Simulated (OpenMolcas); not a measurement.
# Zr²⁺ among point charges: CASSCF levels and susceptibility

Aim: the splitting of the states of Zr²⁺ in the field of 5 point charges, its lowest levels with spin-orbit coupling and its magnetic susceptibility.

Program: OpenMolcas 26.06. Level of theory: state-averaged CASSCF, spin-orbit coupling by RASSI with atomic mean-field integrals. These are calculated values, not measurements, unless marked.

1 further run of the same task is left out (it didn't finish).

### Step 1. The system

- Species: Zr²⁺ (zirconium, Z = 40, 38 electrons)
- Basis: ANO-RCC-VDZP [6s5p3d1f], 43 functions
- Scalar Hamiltonian: DKH2, point nucleus
- Inactive shells: 1s 2s 2p 3s 3p 3d 4s 4p
- Active space: 2 electrons in 5 orbitals (4d)
- Some configurations of this space: 4d2
- Orbitals: optimised for each spin and parity, averaged over all roots

The outer shells:

4d2
```
4d [↑ ][↑ ][  ][  ][  ]
```

The ion sits among 5 point charges of -1.5 e arranged as a trigonal bipyramid (D3h), 1.79 Å from the ion, with the axial distance 1.593 Å. The active orbitals were held to one l.

The work runs as a chain of OpenMolcas steps in one folder; each step below is one input file. Labels, J, g values, rates, χT and fits are worked out afterwards by a script from the matrices that RASSI stores.

### Step 2. Basis and integrals

File a.inp:

```
&GATEWAY
Coord
1

Zr 0.0 0.0 0.0
Basis=ANO-RCC-VDZP
Group=NoSym
NoMove
AngMom=0.0 0.0 0.0
AMFI
XField
5 Angstrom 0
1.790000 0.000000 0.000000 -1.500000
-0.895000 1.550185 0.000000 -1.500000
-0.895000 -1.550185 0.000000 -1.500000
0.000000 0.000000 1.593100 -1.500000
0.000000 0.000000 -1.593100 -1.500000
&SEWARD
```

The run is started by

```sh
$ OMP_NUM_THREADS=1 MOLCAS_MEM=1689 MOLCAS_PROJECT=a pymolcas a.inp > a.log
```

Log:

```text
Basis set label: ZR.ANO-RCC...6S5P3D1F.

      Electronic valence basis set:
      ------------------
      Associated Effective Charge  40.000000 au
      Associated Actual Charge     40.000000 au
      Nuclear Model: Point charge

      Shell  nPrim  nBasis  Cartesian Spherical Contaminant
         s      21       6        X
         p      18       5        X
         d      13       3                 X
         f       6       1                 X
                  Relativistic Douglas-Kroll-Hess integrals:
                    - DKH order of Hamiltonian: 2
                    - DKH order of Properties : 0
                  Atomic mean-field integrals
```

### Step 3. CASSCF: triplets, 10 roots

File a.inp:

```
&RASSCF
FileOrb=start.orb
Symmetry=1
Spin=3
nActEl=2 0 0
Inactive=18
Ras2=5
CIRoot=10 10 1
SDav=10
CIMx=300
Iter=120 100
PrWF=0.3
OrbListing=Nothing
MaxOrb=0
SupSym
1
15 10 11 12 13 14 19 20 21 22 23 32 33 34 35 36
>>> COPY $Project.JobIph JOB001
```

The run is started by

```sh
$ OMP_NUM_THREADS=1 MOLCAS_MEM=1689 MOLCAS_PROJECT=a pymolcas a.inp > a.log
```

start.orb holds the contracted functions of the basis, ordered by shell, or the orbitals of the step before.

Log:

```text
Wave function specifications:
      -----------------------------

      Number of closed shell electrons          36
      Number of electrons in active shells       2
      Max number of holes in RAS1 space          0
      Max nr of electrons in RAS3 space          0
      Number of inactive orbitals               18
      Number of active orbitals                  5
      Number of secondary orbitals              20
      Spin quantum number                      1.0
      State symmetry                             1
Orbital specifications:
      -----------------------

      Symmetry species                           1
                                                 a
      Frozen orbitals                            0
      Inactive orbitals                         18
      Active orbitals                            5
      RAS1 orbitals                              0
      RAS2 orbitals                              5
      RAS3 orbitals                              0
      Secondary orbitals                        20
      Deleted orbitals                           0
      Number of basis functions                 43
      Number of CSFs                            10
      Number of root(s) required                10
      Iter CI   SX   CI       RASSCF       Energy    max ROT     max BLB   max BLB  Level Ln srch  Step   QN
          iter iter root      energy       change     param      element    value   shift minimum  type update
 Nr of preliminary CI iterations:   1
      Total energies have been shifted. Add                -3000.00 au
        1   1    8    0  -599.93170180    0.00E+00   1.94E-01*  18  40 1 -1.96E-01*  0.22   0.00    SX    NO
        2   1    7    0  -599.97377814   -4.21E-02*  5.21E-02   18  31 1 -4.99E-02*  0.13   0.00    SX    NO
        3   1    7    0  -599.97794550   -4.17E-03*  1.74E-02   18  31 1 -9.57E-03*  0.12   0.00    SX    NO
        4   1    6    0  -599.97833111   -3.86E-04*  4.59E-03   18  28 1  3.39E-03*  0.11   0.00    SX    NO
        5   1    6    0  -599.97836974   -3.86E-05*  2.13E-03   18  28 1  9.30E-04*  0.11   1.47    LS   YES
        6   1    6    0  -599.97837410   -4.36E-06*  5.27E-04   18  31 1  6.64E-04*  0.11   1.01    QN   YES
        7   1    5    0  -599.97837451   -4.04E-07*  4.07E-04   13  35 1 -1.01E-04*  0.11   1.01    QN   YES
        8   1    4    0  -599.97837456   -5.54E-08*  1.94E-04   21  34 1  2.67E-05   0.11   1.39    QN   YES
        9   1    4    0  -599.97837457   -6.41E-09   1.31E-05   18  40 1 -1.05E-05   0.11   1.06    QN   YES
      Convergence after  9 iterations
       10   1    4    0  -599.97837457   -1.20E-10   1.31E-05   18  40 1 -2.05E-06   0.11   1.06    QN   YES
      Natural orbitals and occupation numbers for root  1
      sym 1:   0.017161   0.982839  -0.000000   0.982839   0.017161
      Natural orbitals and occupation numbers for root  2
      sym 1:   0.499997   0.499997  -0.000000   0.500003   0.500003
      Natural orbitals and occupation numbers for root  3
      sym 1:   0.499997   0.500003  -0.000000   0.499997   0.500003
::    RASSCF root number  1 Total energy:  -3600.10581923
::    RASSCF root number  2 Total energy:  -3600.07412297
::    RASSCF root number  3 Total energy:  -3600.07412297
::    RASSCF root number  4 Total energy:  -3600.06248943
::    RASSCF root number  5 Total energy:  -3600.06248943
::    RASSCF root number  6 Total energy:  -3600.00653617
::    RASSCF root number  7 Total energy:  -3599.86016597
::    RASSCF root number  8 Total energy:  -3599.86016595
::    RASSCF root number  9 Total energy:  -3599.83891683
::    RASSCF root number 10 Total energy:  -3599.83891675
```

### Step 4. CASSCF: singlets, 15 roots

File a.inp:

```
&RASSCF
FileOrb=start.orb
Symmetry=1
Spin=1
nActEl=2 0 0
Inactive=18
Ras2=5
CIRoot=15 15 1
SDav=15
CIMx=300
Iter=120 100
PrWF=0.3
OrbListing=Nothing
MaxOrb=0
SupSym
1
15 10 11 12 13 14 19 20 21 22 23 32 33 34 35 36
>>> COPY $Project.JobIph JOB002
```

Log:

```text
Wave function specifications:
      -----------------------------

      Number of closed shell electrons          36
      Number of electrons in active shells       2
      Max number of holes in RAS1 space          0
      Max nr of electrons in RAS3 space          0
      Number of inactive orbitals               18
      Number of active orbitals                  5
      Number of secondary orbitals              20
      Spin quantum number                      0.0
      State symmetry                             1
Orbital specifications:
      -----------------------

      Symmetry species                           1
                                                 a
      Frozen orbitals                            0
      Inactive orbitals                         18
      Active orbitals                            5
      RAS1 orbitals                              0
      RAS2 orbitals                              5
      RAS3 orbitals                              0
      Secondary orbitals                        20
      Deleted orbitals                           0
      Number of basis functions                 43
      Number of CSFs                            15
      Number of root(s) required                15
      Iter CI   SX   CI       RASSCF       Energy    max ROT     max BLB   max BLB  Level Ln srch  Step   QN
          iter iter root      energy       change     param      element    value   shift minimum  type update
 Nr of preliminary CI iterations:   1
      Total energies have been shifted. Add                -3000.00 au
        1   1    4    0  -599.94403029    0.00E+00  -2.12E-02   21  34 1 -5.29E-03*  0.07   0.00    SX    NO
        2   1    6    0  -599.94429131   -2.61E-04*  7.97E-03   16  29 1 -3.60E-03*  0.07   0.00    SX    NO
        3   1    6    0  -599.94433325   -4.19E-05*  4.48E-03   21  34 1 -1.13E-03*  0.07   0.00    SX    NO
        4   1    5    0  -599.94434174   -8.49E-06*  1.92E-03   21  34 1 -4.82E-04*  0.07   0.00    SX    NO
        5   1    5    0  -599.94434357   -1.83E-06*  1.42E-03   21  34 1 -2.48E-04*  0.07   1.74    LS   YES
        6   1    5    0  -599.94434398   -4.07E-07*  5.01E-04   16  29 1  2.61E-04*  0.07   1.00    QN   YES
        7   1    5    0  -599.94434408   -1.08E-07*  8.32E-05   18  31 1 -4.93E-05   0.07   0.82    QN   YES
        8   1    3    0  -599.94434409   -5.56E-09   3.41E-06   17  27 1 -2.26E-06   0.07   1.01    QN   YES
      Convergence after  8 iterations
        9   1    3    0  -599.94434409   -1.00E-11   3.41E-06   16  26 1 -7.10E-07   0.07   1.01    QN   YES
      Natural orbitals and occupation numbers for root  1
      sym 1:   0.000000   0.999268   0.000733   0.999266   0.000733
      Natural orbitals and occupation numbers for root  2
      sym 1:   0.000000   0.999267   0.000733   0.999267   0.000733
      Natural orbitals and occupation numbers for root  3
      sym 1:   0.107567   0.892305   0.000253   0.892307   0.107568
::    RASSCF root number  1 Total energy:  -3600.07573298
::    RASSCF root number  2 Total energy:  -3600.07573298
::    RASSCF root number  3 Total energy:  -3600.05725663
::    RASSCF root number  4 Total energy:  -3600.04463856
::    RASSCF root number  5 Total energy:  -3600.04463856
::    RASSCF root number  6 Total energy:  -3600.03166238
::    RASSCF root number  7 Total energy:  -3600.03166238
::    RASSCF root number  8 Total energy:  -3599.99105128
::    RASSCF root number  9 Total energy:  -3599.99105128
::    RASSCF root number 10 Total energy:  -3599.96575584
::    RASSCF root number 11 Total energy:  -3599.83948543
::    RASSCF root number 12 Total energy:  -3599.83948541
::    RASSCF root number 13 Total energy:  -3599.80165786
::    RASSCF root number 14 Total energy:  -3599.80165778
::    RASSCF root number 15 Total energy:  -3599.57369199
```

### Step 5. RASSI: spin-orbit coupling between the states

File a.inp:

```
&RASSI
NrOfJobIphs=2 10 15
1 2 3 4 5 6 7 8 9 10
1 2 3 4 5 6 7 8 9 10 11 12 13 14 15
IphNames
JOB001
JOB002
EJob
SpinOrbit
DIPRint=1.0
SOCoupling=1000.0
Subsets=2
Property=9
'ANGMOM' 1 'ANGMOM' 2 'ANGMOM' 3 'MLTPL  1' 1 'MLTPL  1' 2 'MLTPL  1' 3
'AMFI' 1 'AMFI' 2 'AMFI' 3
SOProperty=3
'ANGMOM' 1 'ANGMOM' 2 'ANGMOM' 3
```

Log:

```text
SPIN-FREE ENERGIES:
  (Shifted by EMIN (a.u.) =      -3600.1058192270)

 SF State       Relative EMIN(au)   Rel lowest level(eV)    D:o, cm**(-1)      L_eff

     1             0.0000000000        0.0000000000              0.0000         2.8
    11             0.0300862455        0.8186884459           6603.1676         3.2
    12             0.0300862455        0.8186884459           6603.1676         3.2
     2             0.0316962611        0.8624992034           6956.5252         3.0
     3             0.0316962611        0.8624992034           6956.5252         3.0
     4             0.0433297979        1.1790638662           9509.7914         2.4
     5             0.0433297979        1.1790638662           9509.7914         2.4
    13             0.0485625960        1.3214555555          10658.2578         2.9
    14             0.0611806627        1.6648106446          13427.6034         2.3
    15             0.0611806627        1.6648106446          13427.6034         2.3
    16             0.0741568422        2.0179104751          16275.5456         4.0
    17             0.0741568422        2.0179104751          16275.5456         4.0
     6             0.0992830578        2.7016296330          21790.1125         1.3
    18             0.1147679514        3.1229950543          25188.6538         4.0
    19             0.1147679514        3.1229950543          25188.6538         4.0
    20             0.1400633852        3.8113188723          30740.3598         1.2
     7             0.2456532613        6.6845657747          53914.6590         1.8
     8             0.2456532735        6.6845661069          53914.6616         1.8
    21             0.2663338017        7.2473119490          58453.5130         3.7
    22             0.2663338142        7.2473122881          58453.5157         3.7
     9             0.2669023975        7.2627842287          58578.3053         2.9
    10             0.2669024725        7.2627862700          58578.3218         2.9
    23             0.3041613698        8.2766525146          66755.7045         3.0
    24             0.3041614456        8.2766545775          66755.7211         3.0
    25             0.5321272394       14.4799198422         116788.4297         2.8
     Dipole printing threshold changed to   1.00000000E+00

++ Dipole transition strengths (spin-free states):
   -----------------------------------------------
     for osc. strength at least  1.00000000E+00

  ( Max oscillator strength is only    2.1299738861316626E-035 )
--
Eigenvalues of complex Hamiltonian:
   -----------------------------------
  (Shifted by EMIN (a.u.) =      -3600.1058192270)

 SO State       Relative EMIN(au)   Rel lowest level(eV)    D:o, cm**(-1)     J-value

     1            -0.0000382351        0.0000000000              0.0000         3.0
     2            -0.0000212382        0.0004625094              3.7304         2.9
     3            -0.0000212382        0.0004625095              3.7304         2.9
     4             0.0293927448        0.8008577604           6459.3535         2.2
     5             0.0293927451        0.8008577696           6459.3535         2.2
     6             0.0310515589        0.8459963911           6823.4211         2.0
     7             0.0310515592        0.8459964012           6823.4211         2.0
     8             0.0316825713        0.8631671134           6961.9123         1.7
     9             0.0316825713        0.8631671134           6961.9123         1.7
    10             0.0330131453        0.8993738781           7253.9395         1.5
    11             0.0330131453        0.8993738781           7253.9395         1.5
    12             0.0426222017        1.1608496234           9362.8836         2.5
    13             0.0426453046        1.1614782858           9367.9541         2.4
    14             0.0432416149        1.1777047133           9498.8291         2.6
    15             0.0432416149        1.1777047133           9498.8291         2.6
    16             0.0440082551        1.1985660574           9667.0872         2.4
    17             0.0440082551        1.1985660584           9667.0872         2.4
    18             0.0485865431        1.3231476209          10671.9053         2.9
    19             0.0612617556        1.6680577244          13453.7929         2.1
    20             0.0612617556        1.6680577243          13453.7929         2.1
    21             0.0741630257        2.0191191682          16285.2944         2.8
    22             0.0741630257        2.0191191682          16285.2944         2.8
    23             0.0992134313        2.7007754296          21783.2229         1.8
    24             0.0992977266        2.7030692216          21801.7236         1.6
    25             0.0992977266        2.7030692216          21801.7236         1.6
    26             0.1147754053        3.1242383151          25198.6814         1.6
    27             0.1147754053        3.1242383151          25198.6814         1.6
    28             0.1401557847        3.8148736230          30769.0308         1.2
    29             0.2453322007        6.6768697003          53852.5859         1.8
    30             0.2453360849        6.6769753961          53853.4384         1.8
    31             0.2456398843        6.6852421985          53920.1147         2.0
    32             0.2456398965        6.6852425302          53920.1174         2.0
    33             0.2459638659        6.6940581865          53991.2204         1.8
    34             0.2459638659        6.6940581875          53991.2204         1.8
    35             0.2655439404        7.2268591583          58288.5501         2.9
    36             0.2655439443        7.2268592638          58288.5509         2.9
    37             0.2667137728        7.2586919189          58545.2986         3.2
    38             0.2667137814        7.2586921521          58545.3005         3.2
    39             0.2668963755        7.2636607914          58585.3753         2.6
    40             0.2668964504        7.2636628287          58585.3917         2.6
    41             0.2679155012        7.2913926152          58809.0475         2.5
Weights of the five most important spin-orbit-free states for each spin-orbit state.

 SO State  Total energy (au)           Spin-free states, spin, and weights
 -------------------------------------------------------------------------------------------------------
    1        -0.000038       1 1.0  0.9992    4 1.0  0.0003    5 1.0  0.0003   13 0.0  0.0002    7 1.0  0.0000
    2        -0.000021       1 1.0  0.9996    4 1.0  0.0003   15 0.0  0.0001    7 1.0  0.0000   22 0.0  0.0000
    3        -0.000021       1 1.0  0.9996    5 1.0  0.0003   14 0.0  0.0001    8 1.0  0.0000   21 0.0  0.0000
    4         0.029393      12 0.0  0.5866    3 1.0  0.2066    2 1.0  0.2066   11 0.0  0.0001    7 1.0  0.0000
    5         0.029393      11 0.0  0.5866    2 1.0  0.2066    3 1.0  0.2066   12 0.0  0.0001    7 1.0  0.0000
    6         0.031052      11 0.0  0.4132    3 1.0  0.2933    2 1.0  0.2933   12 0.0  0.0000   10 1.0  0.0000
    7         0.031052      12 0.0  0.4132    2 1.0  0.2933    3 1.0  0.2933   11 0.0  0.0000    9 1.0  0.0000
    8         0.031683       3 1.0  0.9997   16 0.0  0.0002    9 1.0  0.0000   10 1.0  0.0000   17 0.0  0.0000
    9         0.031683       2 1.0  0.9997   17 0.0  0.0002    9 1.0  0.0000   10 1.0  0.0000   16 0.0  0.0000
   10         0.033013       2 1.0  0.5000    3 1.0  0.5000   18 0.0  0.0000   19 0.0  0.0000    4 1.0  0.0000
   11         0.033013       3 1.0  0.5000    2 1.0  0.5000   19 0.0  0.0000   18 0.0  0.0000    4 1.0  0.0000
   12         0.042622       5 1.0  0.4973    4 1.0  0.4973   13 0.0  0.0047    1 1.0  0.0005    6 1.0  0.0001
```

These steps: 4.7 s of run time, 1 thread, shared host.

Spin-free states, with their symmetry labels:

| state | degeneracy | E (cm-1) | free-ion L (%) |
| --- | --- | --- | --- |
| 3A2 | 1 | 0 | F (88) |
| 1E | 2 | 6603 | G (55) |
| triplet | 2 | 6957 | F (100) |
| 3E | 2 | 9510 | F (68) |
| 1A1 | 1 | 10658 | G (51) |
| 1E | 2 | 13428 | D (87) |
| singlet | 2 | 16276 | G (100) |
| 3A2 | 1 | 21790 | P (88) |
| 1E | 2 | 25189 | G (100) |
| 1A1 | 1 | 30740 | S (59) |
| 3E | 2 | 53915 | P (68) |
| 1E | 2 | 58454 | G (87) |
| 3E | 2 | 58578 | F (100) |
| 1E | 2 | 66756 | D (55) |
| 1A1 | 1 | 116788 | G (48) |

With spin-orbit coupling:

```
E (cm-1)  Degeneracy  Label  2S+1                g
     0.0           1     A1     3                 
     3.7           2      E     3   0.00 0.00 4.00
    6459           2      E     1   0.00 0.00 3.17
    6823           2      E     3   0.00 0.00 2.82
    6962           2            3   0.00 0.00 6.00
    7254           2      E     3  0.00 0.00 10.00
    9363           1     A1     3                 
    9368           1     A2     3                 
    9499           2      E     3   0.00 0.00 2.00
    9667           2      E     3   0.00 0.00 6.00
   10672           1     A1     1                 
   13454           2      E     1   0.00 0.00 2.00
   16285           2            1   0.00 0.00 6.00
   21783           1     A1     3                 
   21802           2      E     3   0.00 0.00 4.00
   25199           2      E     1   0.00 0.00 8.00
   30769           1     A1     1                 
   53853           1     A2     3                 
   53853           1     A1     3                 
   53920           2      E     3   0.00 0.00 2.00
   53991           2      E     3   0.00 0.00 6.00
   58289           2      E     3   0.00 0.00 0.63
   58545           2      E     1   0.00 0.00 1.36
   58585           2      E     3   0.00 0.00 4.00
```

Labels of spin-orbit levels are those of the rotation subgroup (D3 for D3h). Principal g values are given for doublets only; a zero marks a field direction without first-order Zeeman splitting.

Powder χT (cm³ K/mol): 0.63 at 2 K, 0.89 at 5 K, 0.94 at 10 K, 0.96 at 20 K, 0.96 at 50 K, 0.97 at 100 K, 0.98 at 150 K, 0.98 at 200 K, 0.99 at 250 K, 0.99 at 300 K.

Orbitals of the lowest block (energies include the constant potential of the surroundings):

```csv
shell,space,energy (hartree),mean occupation,⟨r²⟩ (bohr²)
1s,inactive,-663.3035,2.000,0.00182
2s,inactive,-93.1870,2.000,0.0310
2p,inactive,-82.7394,6.000,0.0245
3s,inactive,-15.0772,2.000,0.238
3p,inactive,-11.5669,6.000,0.246
3d,inactive,-5.7858,10.000,0.245
4s,inactive,-0.8529,2.000,1.67
4p,inactive,0.1655,6.000,2.11
4d,RAS2,,2.000,8.27
```

### Step 6. What came out

```
                                            quantity                            value
                                              method                           CASSCF
                              spin-free ground state  3A2, 1-fold in its orbital part
first state of the same spin within the active space             triplet at 6960 cm⁻¹
                                        lowest level                        1-fold A1
                                          next level                         3.7 cm⁻¹
                                         χT at 300 K                   0.99 cm³ K/mol
                           effective moment at 300 K                          2.82 μB
```

**Reading.** The spin-free ground state (3A2) comes to 88 % from free-ion F terms and keeps the highest spin of the shell. χT at 300 K is 0.99, against 1.00 cm³ K/mol for the spin alone; near agreement at one temperature doesn't show that the orbital moment is quenched. The field of point charges can differ much from that of real complexes. This is an electrostatic model: the charges have no orbitals.

Run time: the OpenMolcas run behind this needed 4.7 s on one thread (processor not recorded).
